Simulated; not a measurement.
# CO2: properties at the relaxed cell, part 2 of 4

The task, for CO2: relax it again with other functionals.

DFT PBE, scalar-relativistic, plane waves, PAW. Steps at another level of theory say so in their titles or inputs.

## 3. The cell under PBE+D3(BJ)

File input.yaml:

```yaml
crystal:
  lattice:
    - [-1.9824856062, 1.9824856062, 2.9912364054]
    - [1.9824856062, -1.9824856062, 2.9912364054]
    - [1.9824856062, 1.9824856062, -2.9912364054]
  atoms:
    - { symbol: C, position: [0.0, 0.0, 0.0] }
    - { symbol: C, position: [0.75, 0.25, 0.5] }
    - { symbol: O, position: [0.375, 0.2893001693, 0.4143001693] }
    - { symbol: O, position: [0.7106998307, 0.125, 0.0856998307] }
    - { symbol: O, position: [0.875, 0.9606998307, 0.5856998307] }
    - { symbol: O, position: [0.0393001693, 0.625, 0.9143001693] }
basis:
  ecutwfc: 420
kpoints:
  mp_grid: { grid: [8, 8, 8] }
hamiltonian:
  xc: pbe
  dispersion: d3bj
scf:
  occupations: { method: gaussian, width: 0.02 }
output:
  forces: true
  stress: true
  eigenvalues: true
relax:
  adjacent_minimum: "off"
  f_tol: 0.005
  max_steps: 50
  cell: { stress_tol: 0.05 }
```

On the command line:

```
> dft run input.yaml --threads 2 --pin off --max-ram 5120MiB --backend cpu --events-out ev --progress --plain --runs-dir out
```

Output:

```text
Warning: RAYON_NUM_THREADS=2 ignored (pool sized by the plan → 2); use --threads N
Engine: dft, aarch64-unknown-linux-gnu
Pseudopotentials: kind: paw
Pseudopotential: C, paw, valence charge 4, recommended cutoff 420 eV (normal), C.paw
Pseudopotential: O, paw, valence charge 6, recommended cutoff 420 eV (normal), O.paw
Functional definition: PBE
  parameter kappa = 0.804
  parameter beta = 0.06672455060314922
  exchange = pbe_x(kappa = kappa, mu = beta*pi^2/3)
  correlation = pbe_c(beta = beta)
Crystal: 6 atoms, lattice volume = 47.025 Å³
Basis set: ecut = 420 eV, 909 PW (Γ), exchange–correlation on 60×60×60 points (8 copies of the dense FFT grid, shifted against one another)
Bands: 22, of which v1, the nominal top of the filled ones, is band 16 counted from 1 (15 counted from 0)
Symmetry: 8 space group operations
Space group: I-42d (ITA 122), of the structure as read, at distance tolerance 3.6e-5 Å
k-points: 59 of 512 (time reversal used)
Non-local potential: C, projectors of the file, l = 0: 2, l = 1: 2, l = 2: 1
Non-local potential: O, projectors of the file, l = 0: 2, l = 1: 2, l = 2: 1
PAW form: soft (Blöchl's): semilocal exchange-correlation on the pseudo side does not see the compensation charge
PAW one-centre angular grid: C, 110 points (default); XC on 64 Gauss nodes
PAW one-centre angular grid: O, 110 points (default); XC on 64 Gauss nodes
Initial density: superposition of atomic densities (neutral atoms: chi_scale 0, normalization atom), corrected by the library's trained network
Initial wavefunctions: pseudopotential atomic-orbital guess
Functional: x = pbe(κ = 0.804, μ = 0.2195149727645171), c = pbe(β = 0.06672455060314922)
SCF iter   1: F=—  HF=-2767.505764 eV  |F-HF|=—  |Δ(HF+E_count)|=         —  Δρ=5.91e-3  dr2=1.02e-2  ethr=1.77e-3  ⟨swp⟩=6.0  Hψ=5888  notcnv=0
preconditioner: auto → none  [insulator: Δε(μ)=7.761 eV  Ē_g=18.930 eV  σ=0.020 eV  W_gap=1.00  n_scr=14 (ndim 8)  ℏωp=30.6 eV  f_vac=0.041  D(μ)=0.00/eV (n_scr^D=0)  ε∞_Penn≈3.6]
SCF iter   2: F=—  HF=-2767.506135 eV  |F-HF|=—  |Δ(HF+E_count)|=   3.71e-4  Δρ=2.92e-3  dr2=1.47e-3  ethr=3.19e-5  ⟨swp⟩=2.0  Hψ=2710  notcnv=0  defer=116
SCF iter   3: F=—  HF=-2767.506259 eV  |F-HF|=—  |Δ(HF+E_count)|=   1.24e-4  Δρ=1.32e-3  dr2=1.72e-4  ethr=4.58e-6  ⟨swp⟩=2.0  Hψ=2127  notcnv=0  defer=116
SCF iter   4: F=—  HF=-2767.506536 eV  |F-HF|=—  |Δ(HF+E_count)|=   2.77e-4  Δρ=3.22e-4  dr2=1.10e-5  ethr=5.38e-7  ⟨swp⟩=3.0  Hψ=2238  notcnv=0  defer=116
SCF iter   5: F=—  HF=-2767.506557 eV  |F-HF|=—  |Δ(HF+E_count)|=   2.09e-5  Δρ=3.44e-5  dr2=1.53e-7  ethr=3.44e-8  ⟨swp⟩=2.8  Hψ=2318  notcnv=0  defer=116
SCF iter   6: F=-2767.506558 eV  HF=-2767.506558 eV  |F-HF|=3.07e-9  |Δ(HF+E_count)|=   4.80e-7  Δρ=2.55e-6  dr2=1.09e-9  ethr=3.13e-10  ⟨swp⟩=8.2  Hψ=5831  notcnv=0
SCF 1 converged in 6 iterations: F = -2767.506558 eV  dr2 = 1.09e-9
relax step   1: F+E_penalty+E_count = -2767.50655777 eV  Δ(F+E_penalty+E_count) = +0.000e0 eV  max|allowed force component| = 7.984e-3 eV/Å  Δτ_max = 0.0000 Å  P = -2.152 GPa  Ω = 47.025 Å³  (6 SCF iters, dr2 threshold 1.00e-7 eV, accepted)
Crystal: 6 atoms, lattice volume = 46.493 Å³
Initial density: handed on by an earlier stage of this run
Initial wavefunctions: those handed on with the density
iter 1 solved again at ethr=4.29e-6 eV; its pass at ethr=3.10e-3 eV (dr2=1.37e-3 eV) is discarded
SCF iter   1: F=—  HF=-2767.515089 eV  |F-HF|=—  |Δ(HF+E_count)|=         —  Δρ=3.00e-3  dr2=1.25e-3  ethr=4.29e-6  ⟨swp⟩=2.2  Hψ=7984  notcnv=0
preconditioner: auto → none  [insulator: Δε(μ)=7.727 eV  Ē_g=18.976 eV  σ=0.020 eV  W_gap=1.00  n_scr=14 (ndim 8)  ℏωp=30.8 eV  f_vac=0.035  D(μ)=0.00/eV (n_scr^D=0)  ε∞_Penn≈3.6]
SCF iter   2: F=—  HF=-2767.514932 eV  |F-HF|=—  |Δ(HF+E_count)|=   1.58e-4  Δρ=1.43e-3  dr2=2.27e-4  ethr=3.90e-6  ⟨swp⟩=1.0  Hψ=1298  notcnv=0
SCF iter   3: F=—  HF=-2767.514932 eV  |F-HF|=—  |Δ(HF+E_count)|=   1.67e-7  Δρ=1.51e-4  dr2=2.80e-6  ethr=7.10e-7  ⟨swp⟩=1.4  Hψ=1555  notcnv=0
SCF iter   4: F=—  HF=-2767.514933 eV  |F-HF|=—  |Δ(HF+E_count)|=   7.61e-7  Δρ=6.19e-5  dr2=1.31e-6  ethr=1.87e-9  ⟨swp⟩=6.3  Hψ=6092  notcnv=0
SCF iter   5: F=-2767.514932 eV  HF=-2767.514932 eV  |F-HF|=8.99e-9  |Δ(HF+E_count)|=   3.85e-7  Δρ=1.16e-5  dr2=1.73e-8  ethr=1.87e-9  ⟨swp⟩=2.6  Hψ=5048  notcnv=0
SCF 2 converged in 5 iterations: F = -2767.514932 eV  dr2 = 1.73e-8
relax step   2: F+E_penalty+E_count = -2767.51493218 eV  Δ(F+E_penalty+E_count) = -8.374e-3 eV  max|allowed force component| = 2.947e-3 eV/Å  Δτ_max = 0.0078 Å  P = -0.495 GPa  Ω = 46.493 Å³  energy of the carried Pulay correction = +3.822e-3 eV  (5 SCF iters, dr2 threshold 6.00e-7 eV, accepted)
Crystal: 6 atoms, lattice volume = 46.335 Å³
iter 1 solved again at ethr=3.86e-7 eV; its pass at ethr=3.10e-3 eV (dr2=1.24e-4 eV) is discarded
SCF iter   1: F=—  HF=-2767.516347 eV  |F-HF|=—  |Δ(HF+E_count)|=         —  Δρ=9.02e-4  dr2=1.12e-4  ethr=3.86e-7  ⟨swp⟩=2.1  Hψ=7641  notcnv=0
preconditioner: auto → none  [insulator: Δε(μ)=7.734 eV  Ē_g=19.000 eV  σ=0.020 eV  W_gap=1.00  n_scr=14 (ndim 8)  ℏωp=30.9 eV  f_vac=0.035  D(μ)=0.00/eV (n_scr^D=0)  ε∞_Penn≈3.6]
SCF iter   2: F=—  HF=-2767.516333 eV  |F-HF|=—  |Δ(HF+E_count)|=   1.36e-5  Δρ=4.29e-4  dr2=2.05e-5  ethr=3.50e-7  ⟨swp⟩=1.0  Hψ=1298  notcnv=0
SCF iter   3: F=-2767.516333 eV  HF=-2767.516333 eV  |F-HF|=1.06e-7  |Δ(HF+E_count)|=   4.45e-7  Δρ=4.95e-5  dr2=3.45e-7  ethr=1.87e-9  ⟨swp⟩=3.3  Hψ=5349  notcnv=0
SCF 3 converged in 3 iterations: F = -2767.516333 eV  dr2 = 3.45e-7
relax step   3: F+E_penalty+E_count = -2767.51633326 eV  Δ(F+E_penalty+E_count) = -1.401e-3 eV  max|allowed force component| = 8.836e-4 eV/Å  Δτ_max = 0.0023 Å  P = +0.011 GPa  Ω = 46.335 Å³  energy of the carried Pulay correction = +4.970e-3 eV  (3 SCF iters, dr2 threshold 6.00e-7 eV, accepted)
Initial wavefunctions: pseudopotential atomic-orbital guess (no wavefunctions were taken with the density)
iter 1 solved again at ethr=2.83e-8 eV; its pass at ethr=3.10e-3 eV (dr2=9.04e-6 eV) is discarded
SCF iter   1: F=—  HF=-2767.511876 eV  |F-HF|=—  |Δ(HF+E_count)|=         —  Δρ=1.73e-4  dr2=2.19e-6  ethr=2.83e-8  ⟨swp⟩=3.1  Hψ=9904  notcnv=0
SCF iter   2: F=—  HF=-2767.511877 eV  |F-HF|=—  |Δ(HF+E_count)|=   1.39e-6  Δρ=7.81e-5  dr2=5.46e-7  ethr=6.84e-9  ⟨swp⟩=2.0  Hψ=1995  notcnv=0
SCF iter   3: F=—  HF=-2767.511878 eV  |F-HF|=—  |Δ(HF+E_count)|=   5.08e-7  Δρ=3.31e-5  dr2=1.01e-7  ethr=1.70e-9  ⟨swp⟩=2.8  Hψ=2310  notcnv=0
SCF iter   4: F=—  HF=-2767.511878 eV  |F-HF|=—  |Δ(HF+E_count)|=   9.16e-8  Δρ=3.10e-6  dr2=1.03e-9  ethr=3.14e-10  ⟨swp⟩=2.0  Hψ=2017  notcnv=0
SCF iter   5: F=-2767.511878 eV  HF=-2767.511878 eV  |F-HF|=8.41e-11  |Δ(HF+E_count)|=   1.78e-9  Δρ=6.29e-7  dr2=3.66e-11  ethr=1.00e-12  ⟨swp⟩=3.7  Hψ=5431  notcnv=0
SCF 4 converged in 5 iterations: F = -2767.511878 eV  dr2 = 3.66e-11
relax step   4: F+E_penalty+E_count = -2767.51187804 eV  Δ(F+E_penalty+E_count) = +4.455e-3 eV  max|allowed force component| = 4.462e-4 eV/Å  Δτ_max = 0.0000 Å  P = -0.159 GPa  Ω = 46.335 Å³  stress off target by 2.05e-1 GPa  SCF on the basis re-selected at this cell (its energy is not comparable with the rows above)  (5 SCF iters)
basis re-selected at this cell: Δ(F+E_penalty+E_count) = +4.455e-3 eV, ΔP = -0.170 GPa vs the last step (what re-selecting the basis moved, of the pressure what is left beyond the Pulay correction that the steps carried, after the strain that the cell walked since its last selection, with what the two solves' SCF thresholds leave and, on support functions, any second-order correction that the steps lacked; it is no measure of the basis error at this ecutwfc). This SCF's stress stands 2.05e-1 GPa from its target on what of the cell is left free (relax.cell.stress_tol is 5.00e-2 GPa) and its largest allowed force component is 4.46e-4 eV/Å (relax.f_tol is 5.00e-3 eV/Å): not within both, so this SCF does not close the relaxation
Crystal: 6 atoms, lattice volume = 46.277 Å³
iter 1 solved again at ethr=6.40e-8 eV; its pass at ethr=3.10e-3 eV (dr2=2.05e-5 eV) is discarded
SCF iter   1: F=—  HF=-2767.512324 eV  |F-HF|=—  |Δ(HF+E_count)|=         —  Δρ=3.99e-4  dr2=2.04e-5  ethr=6.40e-8  ⟨swp⟩=2.4  Hψ=7861  notcnv=0
preconditioner: auto → none  [insulator: Δε(μ)=7.737 eV  Ē_g=19.008 eV  σ=0.020 eV  W_gap=1.00  n_scr=14 (ndim 8)  ℏωp=30.9 eV  f_vac=0.035  D(μ)=0.00/eV (n_scr^D=0)  ε∞_Penn≈3.6]
SCF iter   2: F=—  HF=-2767.512321 eV  |F-HF|=—  |Δ(HF+E_count)|=   2.62e-6  Δρ=1.87e-4  dr2=3.71e-6  ethr=6.36e-8  ⟨swp⟩=1.0  Hψ=1298  notcnv=0
SCF iter   3: F=-2767.512321 eV  HF=-2767.512321 eV  |F-HF|=1.37e-8  |Δ(HF+E_count)|=   1.62e-8  Δρ=2.18e-5  dr2=5.87e-8  ethr=3.30e-10  ⟨swp⟩=3.9  Hψ=5455  notcnv=0
SCF 5 converged in 3 iterations: F = -2767.512321 eV  dr2 = 5.87e-8
relax step   5: F+E_penalty+E_count = -2767.51232089 eV  Δ(F+E_penalty+E_count) = -4.429e-4 eV  max|allowed force component| = 5.605e-4 eV/Å  Δτ_max = 0.0010 Å  P = -0.001 GPa  Ω = 46.277 Å³  energy of the carried Pulay correction = +3.964e-4 eV  (3 SCF iters, dr2 threshold 1.06e-7 eV, accepted)
iter 1 solved again at ethr=2.37e-8 eV; its pass at ethr=3.10e-3 eV (dr2=7.58e-6 eV) is discarded
SCF iter   1: F=—  HF=-2767.512034 eV  |F-HF|=—  |Δ(HF+E_count)|=         —  Δρ=2.80e-5  dr2=8.23e-8  ethr=2.37e-8  ⟨swp⟩=3.1  Hψ=9938  notcnv=0
preconditioner: auto → none  [insulator: Δε(μ)=7.736 eV  Ē_g=19.008 eV  σ=0.020 eV  W_gap=1.00  n_scr=14 (ndim 8)  ℏωp=30.9 eV  f_vac=0.035  D(μ)=0.00/eV (n_scr^D=0)  ε∞_Penn≈3.6]
SCF iter   2: F=—  HF=-2767.512034 eV  |F-HF|=—  |Δ(HF+E_count)|=   3.38e-7  Δρ=1.21e-5  dr2=1.75e-8  ethr=2.57e-10  ⟨swp⟩=2.0  Hψ=2001  notcnv=0
SCF iter   3: F=—  HF=-2767.512034 eV  |F-HF|=—  |Δ(HF+E_count)|=   4.55e-9  Δρ=5.86e-6  dr2=3.10e-9  ethr=5.46e-11  ⟨swp⟩=2.7  Hψ=2108  notcnv=0
SCF iter   4: F=-2767.512034 eV  HF=-2767.512034 eV  |F-HF|=2.68e-11  |Δ(HF+E_count)|=   1.75e-9  Δρ=5.17e-7  dr2=2.67e-11  ethr=1.00e-12  ⟨swp⟩=3.1  Hψ=5608  notcnv=0
SCF 6 converged in 4 iterations: F = -2767.512034 eV  dr2 = 2.67e-11
relax step   6: F+E_penalty+E_count = -2767.51203374 eV  Δ(F+E_penalty+E_count) = +2.872e-4 eV  max|allowed force component| = 7.150e-4 eV/Å  Δτ_max = 0.0000 Å  P = -0.008 GPa  Ω = 46.277 Å³  stress off target by 3.36e-2 GPa  SCF on the basis re-selected at this cell (its energy is not comparable with the rows above)  (4 SCF iters)
basis re-selected at this cell: Δ(F+E_penalty+E_count) = +2.872e-4 eV, ΔP = -0.008 GPa vs the last step (what re-selecting the basis moved, of the pressure what is left beyond the Pulay correction that the steps carried, after the strain that the cell walked since its last selection, with what the two solves' SCF thresholds leave and, on support functions, any second-order correction that the steps lacked; it is no measure of the basis error at this ecutwfc). This SCF's stress stands 3.36e-2 GPa from its target on what of the cell is left free (relax.cell.stress_tol is 5.00e-2 GPa) and its largest allowed force component is 7.15e-4 eV/Å (relax.f_tol is 5.00e-3 eV/Å): within both
SCF converged after 4 iterations
Free energy (F): -2767.512034 eV
Harris-Foulkes:  -2767.512034 eV  (|F-HF|=2.68e-11)
Internal energy: -2767.512034 eV  (E = F + TS)
E sigma→0 (E₀):  -2767.512034 eV
Fermi energy:    9.041905 eV
--- Per-component energies (eV) ---
  E_band       = -109.766913
  E_kinetic    = 883.085001
  E_local      = -1748.990651  (includes V_loc(G=0)·N_el)
  E_nonlocal   = 244.338025
  E_hartree    = 580.450541
  E_xc         = -387.886691
  E_vxc        = -491.654574  (∫ρ·V_xc dr)
  E_paw        = -831.821992  (= ΣΔE_a)
  E_vpaw       = -157.455814  (= ΣTr[D̂ρ^β])
  E_aug_tail   = 0.010080  (compensation charges beyond the density's cutoff)
  E_ewald      = -1506.084193
  E_disp       = -0.612152  (pairwise vdW)
  E_smearing   = -0.000000  (= −TS)
  E_closure    = -0.000000  (closes the sum)
  Σ components = -2767.512034   (vs F -2767.512034, Δ=0.00e0)
--- Forces (eV/Å), atoms counted from 1 ---
  atom   1  C     -0.00000000    -0.00000000     0.00000000
  atom   2  C     -0.00000000    -0.00000000     0.00000000
  atom   3  O     -0.00071504     0.00000000    -0.00000000
  atom   4  O      0.00000000     0.00071504    -0.00000000
  atom   5  O      0.00071504     0.00000000    -0.00000000
  atom   6  O      0.00000000    -0.00071504     0.00000000
  max |Σ_I F_I| component: 7.76e-17 eV/Å
--- Stress (GPa, compression-positive) ---
       -0.029242      -0.000000      -0.000000
       -0.000000      -0.029242       0.000000
       -0.000000       0.000000       0.033593
  P = ⅓ Tr σ = -0.0083 GPa (-0.083 kbar)
--- Band table (eV; the first three rows and the last of 59) ---
  k-point 0: bands = ["-18.8304", "-13.7297", "-13.7297", "-13.0410", "-9.3328", "-4.4542", "-4.4542", "-3.1511", "0.6602", "1.4736", "2.7524", "3.9390", "3.9390", "4.3311", "4.3311", "4.7784", "12.9101", "14.4445", "14.5452", "14.5452", "17.4929", "17.9626"]
  k-point 1: bands = ["-18.6919", "-14.0956", "-13.7629", "-13.1249", "-8.9664", "-4.6628", "-4.2466", "-2.9719", "0.4996", "1.7351", "2.8611", "3.7317", "4.0667", "4.1125", "4.2338", "4.6250", "13.0554", "14.5111", "14.7147", "14.7972", "17.4592", "17.8798"]
  k-point 2: bands = ["-18.2869", "-14.9202", "-13.8299", "-13.3502", "-8.1279", "-5.1160", "-3.7069", "-2.6234", "0.1819", "2.2482", "2.6919", "3.0845", "4.0087", "4.0296", "4.3971", "4.5687", "13.3192", "14.4396", "15.2021", "15.2633", "17.2473", "18.0098"]
  k-point 58: bands = ["-16.7950", "-16.7950", "-14.0022", "-14.0022", "-5.3161", "-5.3161", "-3.1620", "-3.1620", "1.8797", "1.8797", "2.0725", "2.0725", "2.3329", "2.3329", "5.1721", "5.1721", "14.1270", "14.1270", "15.9228", "15.9228", "16.6099", "16.6099"]
--- Relaxed structure (4 steps of the walk, 4 accepted, 2 SCFs on fresh bases) ---
  F+E_penalty+E_count = -2767.51203374 eV   max|allowed force component| = 7.150e-4 eV/Å   (the final SCF, on the basis selected at the relaxed cell)
  cell:  # Å, volume = 46.2767 Å³
    - [-1.9684317587137972, 1.9684317587137972, 2.9858037407953857]
    - [1.9684317587137972, -1.9684317587137972, 2.9858037407953857]
    - [1.9684317587137972, 1.9684317587137972, -2.9858037407953857]
  atoms:
    - { symbol: C, position: [-6.678872384371033e-35, 1.8229677079701934e-20, 1.8229677079701868e-20] }
    - { symbol: C, position: [0.75, 0.25000000000000006, 0.5] }
    - { symbol: O, position: [0.375, 0.29210384385618554, 0.41710384385618554] }
    - { symbol: O, position: [0.7078961561438146, 0.12499999999999994, 0.08289615614381451] }
    - { symbol: O, position: [0.875, 0.9578961561438146, 0.5828961561438145] }
    - { symbol: O, position: [0.04210384385618546, 0.6250000000000001, 0.9171038438561856] }
```

Wall time 20 s (2 threads of Arm Neoverse V1, shared host); peak memory 0.37 GiB.

The steps of the relaxation:

| step | E - E(step 1) (eV/cell) | largest force component (eV/Å) | pressure (GPa) | volume (Å³) |
| --- | --- | --- | --- | --- |
| 1 | 0.0000 | 0.0080 | -2.15 | 47.03 |
| 2 | -0.0084 | 0.0029 | -0.49 | 46.49 |
| 3 | -0.0098 | 0.0009 | 0.01 | 46.33 |
| 4 | -0.0053 | 0.0004 | -0.16 | 46.33 |
| 5 | -0.0058 | 0.0006 | 0.00 | 46.28 |
| 6 | -0.0055 | 0.0007 | -0.01 | 46.28 |

Step 1 is the start. Steps 4, 6 each repeat the geometry before them on a plane-wave basis chosen anew, so the energy can jump there without any move.

Lengths and angles in the start's conventional setting:

|  | before | after | change |
| --- | --- | --- | --- |
| a (Å) | 3.965 | 3.937 | -0.7 % |
| b (Å) | 3.965 | 3.937 | -0.7 % |
| c (Å) | 5.982 | 5.972 | -0.2 % |
| volume (Å³/atom) | 7.84 | 7.71 | -1.6 % |
| shortest distance (Å) | 1.402 | 1.400 | -0.2 % |
| space group (0.01 Å) | I-42d | I-42d | same |

Forces and stress were held to the start's 8 operations: a distortion of lower symmetry was not tested.

(Continued in part 3 of 4.)
